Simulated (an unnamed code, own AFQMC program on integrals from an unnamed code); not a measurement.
# CuC2H6S (doublet): quantum Monte Carlo beside coupled cluster as a fragment species, def2-SVP

How near does AFQMC come to the top of the ladder for CuC2H6S (doublet)?

Method: def2-SVP, frozen cores; program: unnamed code, Gaussian basis, and an in-house AFQMC program on its integrals; all values are calculated.

To be run: PBE (unrestricted); CCSD(T) on UHF; r2SCAN (unrestricted); PBE0 (unrestricted); B3LYP (unrestricted); CCSD(T) on UHF; wB97M-V (unrestricted); B2PLYP (unrestricted); MP2 on UHF; PBE (unrestricted); r2SCAN (unrestricted); PBE0 (unrestricted); B3LYP (unrestricted); wB97M-V (unrestricted); B2PLYP (unrestricted); Phaseless AFQMC, CISD trial on UHF.

2 further runs of the same task are left out: 2 that didn't finish.

**1. What is computed**

The geometry is a PBE0/def2-SVP stationary point (not a proven minimum).

10 atoms, charge 0, spin multiplicity 2.

Atoms are counted from 1 here; the program's logs count them from 0.

Bond lengths: Cu1–S2 2.357 Å, S2–C3 1.805 Å, S2–C4 1.805 Å, C3–H5 1.099 Å, C3–H6 1.100 Å, C3–H7 1.100 Å, C4–H8 1.100 Å, C4–H9 1.100 Å, C4–H10 1.099 Å. Angles: Cu1–S2–C3 100.5°, Cu1–S2–C4 100.5°, C3–S2–C4 100.8°, S2–C3–H5 106.7°, S2–C3–H6 110.6°, S2–C3–H7 110.9°, H5–C3–H6 109.2°, H5–C3–H7 108.9°, H6–C3–H7 110.5°, S2–C4–H8 110.9°, S2–C4–H9 110.6°, S2–C4–H10 106.7°, H8–C4–H9 110.5°, H8–C4–H10 108.9°, H9–C4–H10 109.2°.

**2. PBE (unrestricted)**

in.yaml reads:

```yaml
crystal:
  periodic: [false, false, false]
  atoms:
    - {symbol: Cu, position_ang: [0.251010, -0.676695, 0.496145]}
    - {symbol: S, position_ang: [-0.821073, 0.254388, -1.384603]}
    - {symbol: C, position_ang: [0.580327, 1.042519, -2.205950]}
    - {symbol: C, position_ang: [-1.620293, 1.687782, -0.632106]}
    - {symbol: H, position_ang: [1.191588, 0.234380, -2.630478]}
    - {symbol: H, position_ang: [0.234182, 1.698936, -3.017434]}
    - {symbol: H, position_ang: [1.188696, 1.608563, -1.485858]}
    - {symbol: H, position_ang: [-0.920754, 2.227725, 0.022242]}
    - {symbol: H, position_ang: [-2.019502, 2.359077, -1.406194]}
    - {symbol: H, position_ang: [-2.450500, 1.302455, -0.024465]}
basis:
  gaussian: {orbitals: def2-SVP}
magnetization: {spin_polarized: true, initial_magnetization: 1}
hamiltonian: {xc: {name: PBE}}
output: {orbitals: {seedname: orbitals}}
```

The run is started by

```
dft run in.yaml --threads 1 --pin off --events-out ev --progress --plain --max-ram 5632MiB --backend cpu
```

Standard output:

```text
Functional definition: PBE
  name "PBE"
  cite "Perdew, Burke & Ernzerhof, Phys. Rev. Lett. 77, 3865 (1996) doi:10.1103/PhysRevLett.77.3865"
  parent pbe
  parameter kappa = 0.804
  parameter beta = 0.06672455060314922
  exchange = pbe_x(kappa = kappa, mu = beta*pi^2/3)
  correlation = pbe_c(beta = beta)
1253 factors; their error is unknown
mean field evaluation 1: about -57609.6576 eV, gradient 5.2e1 eV
mean field evaluation 2: about -56839.0003 eV, gradient 3.0e2 eV
mean field evaluation 4: about -57604.9240 eV, gradient 7.5e1 eV
mean field evaluation 8: about -57621.0998 eV, gradient 1.2e-1 eV
mean field evaluation 16: about -57614.3703 eV, gradient 3.4e1 eV
mean field -57621.09990736 eV, -2117.5363646112 hartree, gradient 1.6e-5 eV, S^2 0.751168; 4 other end points of the search recorded, 0 dependent functions left out
reference -57621.09996321 eV, -2117.5363666637 hartree; 32, 31 occupied and 75, 76 virtual orbitals, 1253 factors
Total energy: -57621.09996321 eV, -2117.5363666637 hartree
```

Run time: 7 s. Hardware: 1 thread of AMD EPYC 7R13 (Zen 3), shared host; peak memory 5.9 GiB.

From the report: ⟨S²⟩ of the determinant 0.751 (pure doublet: 0.75).

**3. CCSD(T) on UHF**

in.yaml, as its differences from that of step 2:

```diff
@@ -16,3 +16,2 @@
 magnetization: {spin_polarized: true, initial_magnetization: 1}
-hamiltonian: {xc: {name: PBE}}
-output: {orbitals: {seedname: orbitals}}
+correlation: {method: ccsd_t, electrons: outside_noble_gas, hamiltonian_folder: ham}
```

The run is started by

```
dft run in.yaml --threads 1 --pin off --events-out ev --progress --plain --max-ram 16896MiB --backend cuda --devices 0, --max-vram 18GiB
```

Standard output, cut to the lines that bear on the results:

```text
Functional definition: HF
  name "HF"
  cite "Fock, Z. Phys. 61, 126 (1930) doi:10.1007/BF01340294"
  parent pbe
[...]
1114 factors; integrals over basis functions are off by at most 1.1e-3 eV
[...]
mean field -57558.94690867 eV, -2115.2522840380 hartree, gradient 2.4e-6 eV, S^2 0.752429; 4 other end points of the search recorded, 0 dependent functions left out
determinant -57558.94690867 eV, -2115.2522840380 hartree, with singles and doubles -57579.10517907 eV, -2115.9930868116 hartree
determinant -57558.12422886 eV, -2115.2220511129 hartree, with singles and doubles -57577.06832889 eV, -2115.9182339482 hartree
determinant -57558.07609464 eV, -2115.2202822127 hartree, with singles and doubles -57578.96639273 eV, -2115.9879865077 hartree
determinant -57558.94690867 eV, -2115.2522840380 hartree, with singles and doubles -57579.11222994 eV, -2115.9933459262 hartree
determinant -57558.07609464 eV, -2115.2202822127 hartree, with singles and doubles -57579.03303007 eV, -2115.9904353846 hartree
16 core orbitals not correlated: weight in the atoms' cores, before any rotation towards them, 1.000 or more for the frozen orbitals, at most 0.000 for the correlated occupied ones
reference -57558.94690867 eV, -2115.2522840380 hartree; 16, 15 occupied and 75, 76 virtual orbitals, 1114 factors
second order -19.81270045 eV of doubles, -0.00000000 eV of singles
cycle   1  -20.16531834 eV  change    2.9e-6 eV  update   3.5e-6
perturbative correction -0.74092882 eV, -0.0272286319 hartree
Total energy: -57579.85315582 eV, -2116.0205744502 hartree
```

Run time: 7.5 s. Hardware: 1 × NVIDIA H100 80GB HBM3 with 1 thread of AMD EPYC 7R13 (Zen 3), shared host; peak host memory 5.9 GiB.

From the report: ⟨S²⟩ of the determinant 0.752 (pure doublet: 0.75); correlation -20.9062 eV; T1 0.023; largest double amplitude 0.03.

This run also writes the integrals to the folder ham.

**4. r2SCAN (unrestricted)**

in.yaml, as its differences from that of step 3:

```diff
@@ -16,2 +16,2 @@
 magnetization: {spin_polarized: true, initial_magnetization: 1}
-correlation: {method: ccsd_t, electrons: outside_noble_gas, hamiltonian_folder: ham}
+hamiltonian: {xc: {name: r2SCAN}}
```

The run is started by

```
dft run in.yaml --threads 1 --pin off --events-out ev --progress --plain --max-ram 5632MiB --backend cpu
```

Standard output:

```text
Functional definition: r2SCAN
  name "r2SCAN"
  cite "Furness, Kaplan, Ning, Perdew & Sun, J. Phys. Chem. Lett. 11, 8208 (2020) doi:10.1021/acs.jpclett.0c02405"
  cite "Furness, Kaplan, Ning, Perdew & Sun, J. Phys. Chem. Lett. 11, 9248 (2020) doi:10.1021/acs.jpclett.0c03077"
  parent r2scan
  parameter k0 = 0.174
  parameter k1 = 0.065
  parameter a1 = 4.9479
  exchange = r2scan_x(k0 = k0, k1 = k1, a1 = a1)
  correlation = r2scan_c
1253 factors; their error is unknown
mean field evaluation 1: about -57623.1876 eV, gradient 5.0e1 eV
mean field evaluation 2: about -56797.1116 eV, gradient 2.9e2 eV
mean field evaluation 4: about -57627.7649 eV, gradient 4.2e1 eV
mean field evaluation 8: about -57633.2315 eV, gradient 1.1e-1 eV
mean field evaluation 16: about -57633.1821 eV, gradient 1.6e-3 eV
mean field -57633.18205301 eV, -2117.9803752744 hartree, gradient 6.4e-5 eV, S^2 0.752394; 0 other end points of the search recorded, 0 dependent functions left out
reference -57633.18208131 eV, -2117.9803763142 hartree; 32, 31 occupied and 75, 76 virtual orbitals, 1253 factors
Total energy: -57633.18208131 eV, -2117.9803763142 hartree
```

Run time: 9.5 s. Hardware: 1 thread of AMD EPYC 7R13 (Zen 3), shared host; peak memory 5.9 GiB.

From the report: ⟨S²⟩ of the determinant 0.752 (pure doublet: 0.75).

**5. PBE0 (unrestricted)**

in.yaml, as its differences from that of step 4:

```diff
@@ -16,2 +16,3 @@
 magnetization: {spin_polarized: true, initial_magnetization: 1}
-hamiltonian: {xc: {name: r2SCAN}}
+hamiltonian: {xc: {name: PBE0}}
+output: {orbitals: {seedname: orbitals}}
```

The command is unchanged.

Standard output:

```text
Functional definition: PBE0
  name "PBE0"
  cite "Adamo & Barone, J. Chem. Phys. 110, 6158 (1999) doi:10.1063/1.478522"
  cite "Perdew, Burke & Ernzerhof, Phys. Rev. Lett. 77, 3865 (1996) doi:10.1103/PhysRevLett.77.3865"
  parent pbe
  parameter a = 0.25
  parameter kappa = 0.804
  parameter beta = 0.06672455060314922
  exchange = (1 - a)*pbe_x(kappa = kappa, mu = beta*pi^2/3) + a*exact_x
  correlation = pbe_c(beta = beta)
1114 factors; integrals over basis functions are off by at most 1.1e-3 eV
mean field evaluation 1: about -57614.5470 eV, gradient 4.5e1 eV
mean field evaluation 2: about -57413.9600 eV, gradient 2.6e2 eV
mean field evaluation 4: about -57622.0050 eV, gradient 1.2e1 eV
mean field evaluation 8: about -57622.6648 eV, gradient 5.9e-1 eV
mean field evaluation 16: about -57622.6675 eV, gradient 7.7e-4 eV
mean field -57622.66749727 eV, -2117.5939724778 hartree, gradient 3.4e-5 eV, S^2 0.751657; 0 other end points of the search recorded, 0 dependent functions left out
reference -57622.66754120 eV, -2117.5939740923 hartree; 32, 31 occupied and 75, 76 virtual orbitals, 1114 factors
Total energy: -57622.66754120 eV, -2117.5939740923 hartree
```

Wall time 7 s (1 thread of AMD EPYC 7R13 (Zen 3), shared host); peak memory 5.9 GiB.

From the report: ⟨S²⟩ of the determinant 0.752 (pure doublet: 0.75).

**6. B3LYP (unrestricted)**

in.yaml, as its differences from that of step 5:

```diff
@@ -16,3 +16,2 @@
 magnetization: {spin_polarized: true, initial_magnetization: 1}
-hamiltonian: {xc: {name: PBE0}}
-output: {orbitals: {seedname: orbitals}}
+hamiltonian: {xc: {name: B3LYP}}
```

Launched as before.

Standard output, cut to the lines that bear on the results:

```text
Functional definition: B3LYP
  name "B3LYP"
  cite "Stephens, Devlin, Chabalowski & Frisch, J. Phys. Chem. 98, 11623 (1994) doi:10.1021/j100096a001"
  cite "Becke, Phys. Rev. A 38, 3098 (1988) doi:10.1103/PhysRevA.38.3098"
  cite "Lee, Yang & Parr, Phys. Rev. B 37, 785 (1988) doi:10.1103/PhysRevB.37.785"
  cite "Vosko, Wilk & Nusair, Can. J. Phys. 58, 1200 (1980) doi:10.1139/p80-159"
[...]
1114 factors; integrals over basis functions are off by at most 1.1e-3 eV
[...]
mean field -57637.62822830 eV, -2118.1437692026 hartree, gradient 4.9e-5 eV, S^2 0.751080; 0 other end points of the search recorded, 0 dependent functions left out
reference -57637.62849754 eV, -2118.1437790969 hartree; 32, 31 occupied and 75, 76 virtual orbitals, 1114 factors
Total energy: -57637.62849754 eV, -2118.1437790969 hartree
```

It took 7 s on 1 thread of AMD EPYC 7R13 (Zen 3), shared host; peak memory 5.9 GiB.

From the report: ⟨S²⟩ of the determinant 0.751 (pure doublet: 0.75).

**7. CCSD(T) on UHF**

in.yaml, as its differences from that of step 6:

```diff
@@ -14,4 +14,4 @@
 basis:
-  gaussian: {orbitals: def2-SVP}
+  gaussian: {orbitals: def2-TZVPP}
 magnetization: {spin_polarized: true, initial_magnetization: 1}
-hamiltonian: {xc: {name: B3LYP}}
+correlation: {method: ccsd_t, electrons: outside_noble_gas}
```

The run is started by

```
dft run in.yaml --threads 1 --pin off --events-out ev --progress --plain --max-ram 16896MiB --backend cuda --devices 0, --max-vram 18GiB
```

Standard output, cut to the lines that bear on the results:

```text
Functional definition: HF
  name "HF"
  cite "Fock, Z. Phys. 61, 126 (1930) doi:10.1007/BF01340294"
  parent pbe
[...]
1525 factors; integrals over basis functions are off by at most 7.9e-4 eV
[...]
mean field -57571.53639338 eV, -2115.7149390676 hartree, gradient 2.1e-6 eV, S^2 0.753840; 12 other end points of the search recorded, 0 dependent functions left out
determinant -57571.53639338 eV, -2115.7149390676 hartree, with singles and doubles -57599.53085654 eV, -2116.7437166137 hartree
determinant -57570.76017717 eV, -2115.6864136482 hartree, with singles and doubles -57597.74176972 eV, -2116.6779688854 hartree
determinant -57570.67668609 eV, -2115.6833454077 hartree, with singles and doubles -57599.35757689 eV, -2116.7373487039 hartree
determinant -57568.83339703 eV, -2115.6156057842 hartree, with singles and doubles -57596.92554158 eV, -2116.6479730548 hartree
[...]
determinant -57568.23302688 eV, -2115.5935425878 hartree, with singles and doubles -57594.72524806 eV, -2116.5671137594 hartree
determinant -57568.06941621 eV, -2115.5875300066 hartree, with singles and doubles -57594.45000844 eV, -2116.5569988899 hartree
determinant -57571.53639338 eV, -2115.7149390676 hartree, with singles and doubles -57599.20421329 eV, -2116.7317126956 hartree
determinant -57570.67668609 eV, -2115.6833454077 hartree, with singles and doubles -57599.13098597 eV, -2116.7290216413 hartree
16 core orbitals not correlated: weight in the atoms' cores, before any rotation towards them, 1.000 or more for the frozen orbitals, at most 0.000 for the correlated occupied ones
reference -57571.53639338 eV, -2115.7149390676 hartree; 16, 15 occupied and 220, 221 virtual orbitals, 1525 factors
second order -28.32975827 eV of doubles, -0.00000000 eV of singles
cycle   1  -27.66782067 eV  change   -7.5e-7 eV  update   4.7e-6
perturbative correction -1.22139603 eV, -0.0448854762 hartree
Total energy: -57600.42561007 eV, -2116.7765981995 hartree
```

It took 52 s on 1 × NVIDIA H100 80GB HBM3 with 1 thread of AMD EPYC 7R13 (Zen 3), shared host; peak host memory 5.9 GiB.

From the report: ⟨S²⟩ of the determinant 0.754 (pure doublet: 0.75); correlation -28.8892 eV; T1 0.024; largest double amplitude 0.02.

**8. wB97M-V (unrestricted)**

in.yaml, as its differences from that of step 7:

```diff
@@ -14,4 +14,5 @@
 basis:
-  gaussian: {orbitals: def2-TZVPP}
+  gaussian: {orbitals: def2-SVP}
 magnetization: {spin_polarized: true, initial_magnetization: 1}
-correlation: {method: ccsd_t, electrons: outside_noble_gas}
+hamiltonian: {xc: {name: wB97M-V}}
+output: {orbitals: {seedname: orbitals}}
```

The run is started by

```
dft run in.yaml --threads 1 --pin off --events-out ev --progress --plain --max-ram 5632MiB --backend cpu
```

Standard output, cut to the lines that bear on the results:

```text
Functional definition: wB97M-V
  name "wB97M-V"
  cite "Mardirossian & Head-Gordon, J. Chem. Phys. 144, 214110 (2016) doi:10.1063/1.4952647"
  cite "Becke, J. Chem. Phys. 107, 8554 (1997) doi:10.1063/1.475007"
  cite "Vydrov & Van Voorhis, J. Chem. Phys. 133, 244103 (2010) doi:10.1063/1.3521275"
  # Of w^i u^j: cxij and so on, Table III.
[...]
  gx(w, u) = 1 - cx + cx01*u + cx10*w
  gss(w, u) = css00 + css04*u^4 + css10*w + css20*w^2 + css43*w^4*u^3
  gos(w, u) = cos00 + cos10*w + (cos20 + cos21*u)*w^2 + (cos60 + cos61*u)*w^6
[...]
      + integral(e_c_pw_mod_opposite_spin*gos(b97_w_opposite, b97_u_opposite)) + vv10(b, c)
1114 factors; integrals over basis functions are off by at most 1.1e-3 eV
283 factors; integrals over basis functions are off by at most 6.9e-5 eV
[...]
mean field -57631.02921755 eV, -2117.9012600304 hartree, gradient 5.8e-5 eV, S^2 0.751406; 0 other end points of the search recorded, 0 dependent functions left out
reference -57631.02927395 eV, -2117.9012621030 hartree; 32, 31 occupied and 75, 76 virtual orbitals, 1114 factors
Total energy: -57631.02927395 eV, -2117.9012621030 hartree
```

Run time: 30 s. Hardware: 1 thread of AMD EPYC 7R13 (Zen 3), shared host; peak memory 5.9 GiB.

From the report: ⟨S²⟩ of the determinant 0.751 (pure doublet: 0.75).

**9. B2PLYP (unrestricted)**

in.yaml, as its differences from that of step 8:

```diff
@@ -16,3 +16,3 @@
 magnetization: {spin_polarized: true, initial_magnetization: 1}
-hamiltonian: {xc: {name: wB97M-V}}
-output: {orbitals: {seedname: orbitals}}
+hamiltonian: {xc: {name: B2PLYP}}
+correlation: {electrons: outside_noble_gas}
```

Same command.

Standard output, cut to the lines that bear on the results:

```text
Functional definition: B2PLYP
  name "B2PLYP"
  cite "Grimme, J. Chem. Phys. 124, 034108 (2006) doi:10.1063/1.2148954"
  cite "Becke, Phys. Rev. A 38, 3098 (1988) doi:10.1103/PhysRevA.38.3098"
  cite "Lee, Yang & Parr, Phys. Rev. B 37, 785 (1988) doi:10.1103/PhysRevB.37.785"
[...]
1114 factors; integrals over basis functions are off by at most 1.1e-3 eV
[...]
mean field -57613.40992597 eV, -2117.2537630077 hartree, gradient 5.8e-6 eV, S^2 0.751787; 0 other end points of the search recorded, 0 dependent functions left out
16 core orbitals not correlated: weight in the atoms' cores, before any rotation towards them, 1.000 or more for the frozen orbitals, at most 0.000 for the correlated occupied ones
reference -57613.41009547 eV, -2117.2537692367 hartree; 16, 15 occupied and 75, 76 virtual orbitals, 1114 factors
second order -24.28164381 eV of doubles, -0.00000000 eV of singles
Total energy: -57619.96613930 eV, -2117.4946994036 hartree
```

Run time: 11 s. Hardware: 1 thread of AMD EPYC 7R13 (Zen 3), shared host; peak memory 5.9 GiB.

From the report: ⟨S²⟩ of the determinant 0.752 (pure doublet: 0.75).

**10. MP2 on UHF**

in.yaml, as its differences from that of step 9:

```diff
@@ -14,5 +14,4 @@
 basis:
-  gaussian: {orbitals: def2-SVP}
+  gaussian: {orbitals: "def2-QZVPP.json"}
 magnetization: {spin_polarized: true, initial_magnetization: 1}
-hamiltonian: {xc: {name: B2PLYP}}
-correlation: {electrons: outside_noble_gas}
+correlation: {method: mp2, electrons: outside_noble_gas}
```

The run is started by

```
dft run in.yaml --threads 1 --pin off --events-out ev --progress --plain --max-ram 16896MiB --backend cuda --devices 0, --max-vram 18GiB
```

Standard output, cut to the lines that bear on the results:

```text
Functional definition: HF
  name "HF"
  cite "Fock, Z. Phys. 61, 126 (1930) doi:10.1007/BF01340294"
  parent pbe
[...]
2837 factors; integrals over basis functions are off by at most 5.7e-4 eV
[...]
mean field -57573.06245428 eV, -2115.7710207713 hartree, gradient 5.7e-6 eV, S^2 0.753851; 1 other end points of the search recorded, 0 dependent functions left out
16 core orbitals not correlated: weight in the atoms' cores, before any rotation towards them, 1.000 or more for the frozen orbitals, at most 0.000 for the correlated occupied ones
reference -57573.06245428 eV, -2115.7710207713 hartree; 16, 15 occupied and 432, 433 virtual orbitals, 2837 factors
second order -30.19676483 eV of doubles, -0.00000000 eV of singles
Total energy: -57603.25921911 eV, -2116.8807314107 hartree
```

It took 13 s on 1 × NVIDIA H100 80GB HBM3 with 1 thread of AMD EPYC 7R13 (Zen 3), shared host; peak host memory 5.9 GiB.

From the report: ⟨S²⟩ of the determinant 0.754 (pure doublet: 0.75).

**11. PBE (unrestricted)**

in.yaml, as its differences from that of step 10:

```diff
@@ -14,4 +14,5 @@
 basis:
-  gaussian: {orbitals: "def2-QZVPP.json"}
+  gaussian: {orbitals: def2-TZVP}
 magnetization: {spin_polarized: true, initial_magnetization: 1}
-correlation: {method: mp2, electrons: outside_noble_gas}
+hamiltonian: {xc: {name: PBE}}
+output: {orbitals: {seedname: orbitals}}
```

The command is unchanged.

Standard output:

```text
Functional definition: PBE
  name "PBE"
  cite "Perdew, Burke & Ernzerhof, Phys. Rev. Lett. 77, 3865 (1996) doi:10.1103/PhysRevLett.77.3865"
  parent pbe
  parameter kappa = 0.804
  parameter beta = 0.06672455060314922
  exchange = pbe_x(kappa = kappa, mu = beta*pi^2/3)
  correlation = pbe_c(beta = beta)
1338 factors; their error is unknown
mean field evaluation 1: about -57620.2483 eV, gradient 6.3e1 eV
mean field evaluation 2: about -57109.6091 eV, gradient 4.3e2 eV
mean field evaluation 4: about -57631.7147 eV, gradient 3.9e1 eV
mean field evaluation 8: about -57634.6029 eV, gradient 2.3e-1 eV
mean field evaluation 16: about -57634.5550 eV, gradient 2.9e-3 eV
mean field -57634.55495842 eV, -2118.0308286176 hartree, gradient 2.4e-5 eV, S^2 0.752243; 0 other end points of the search recorded, 0 dependent functions left out
reference -57634.55501165 eV, -2118.0308305735 hartree; 32, 31 occupied and 148, 149 virtual orbitals, 1338 factors
Total energy: -57634.55501165 eV, -2118.0308305735 hartree
```

Run time: 3 s. Hardware: 1 × NVIDIA H100 80GB HBM3 with 1 thread of AMD EPYC 7R13 (Zen 3), shared host; peak host memory 5.9 GiB.

From the report: ⟨S²⟩ of the determinant 0.752 (pure doublet: 0.75).

**12. r2SCAN (unrestricted)**

in.yaml, as its differences from that of step 11:

```diff
@@ -16,3 +16,2 @@
 magnetization: {spin_polarized: true, initial_magnetization: 1}
-hamiltonian: {xc: {name: PBE}}
-output: {orbitals: {seedname: orbitals}}
+hamiltonian: {xc: {name: r2SCAN}}
```

The command is unchanged.

Standard output:

```text
Functional definition: r2SCAN
  name "r2SCAN"
  cite "Furness, Kaplan, Ning, Perdew & Sun, J. Phys. Chem. Lett. 11, 8208 (2020) doi:10.1021/acs.jpclett.0c02405"
  cite "Furness, Kaplan, Ning, Perdew & Sun, J. Phys. Chem. Lett. 11, 9248 (2020) doi:10.1021/acs.jpclett.0c03077"
  parent r2scan
  parameter k0 = 0.174
  parameter k1 = 0.065
  parameter a1 = 4.9479
  exchange = r2scan_x(k0 = k0, k1 = k1, a1 = a1)
  correlation = r2scan_c
1338 factors; their error is unknown
mean field evaluation 1: about -57633.9726 eV, gradient 6.2e1 eV
mean field evaluation 2: about -57081.0266 eV, gradient 4.3e2 eV
mean field evaluation 4: about -57643.9887 eV, gradient 3.4e1 eV
mean field evaluation 8: about -57646.4341 eV, gradient 2.1e-1 eV
mean field evaluation 16: about -57646.3890 eV, gradient 2.3e-3 eV
mean field -57646.38897544 eV, -2118.4657207214 hartree, gradient 3.8e-5 eV, S^2 0.754774; 0 other end points of the search recorded, 0 dependent functions left out
reference -57646.38899739 eV, -2118.4657215283 hartree; 32, 31 occupied and 148, 149 virtual orbitals, 1338 factors
Total energy: -57646.38899739 eV, -2118.4657215283 hartree
```

Run time: 3.5 s. Hardware: 1 × NVIDIA H100 80GB HBM3 with 1 thread of AMD EPYC 7R13 (Zen 3), shared host; peak host memory 5.9 GiB.

From the report: ⟨S²⟩ of the determinant 0.755 (pure doublet: 0.75).

[end of part 1 of 2]
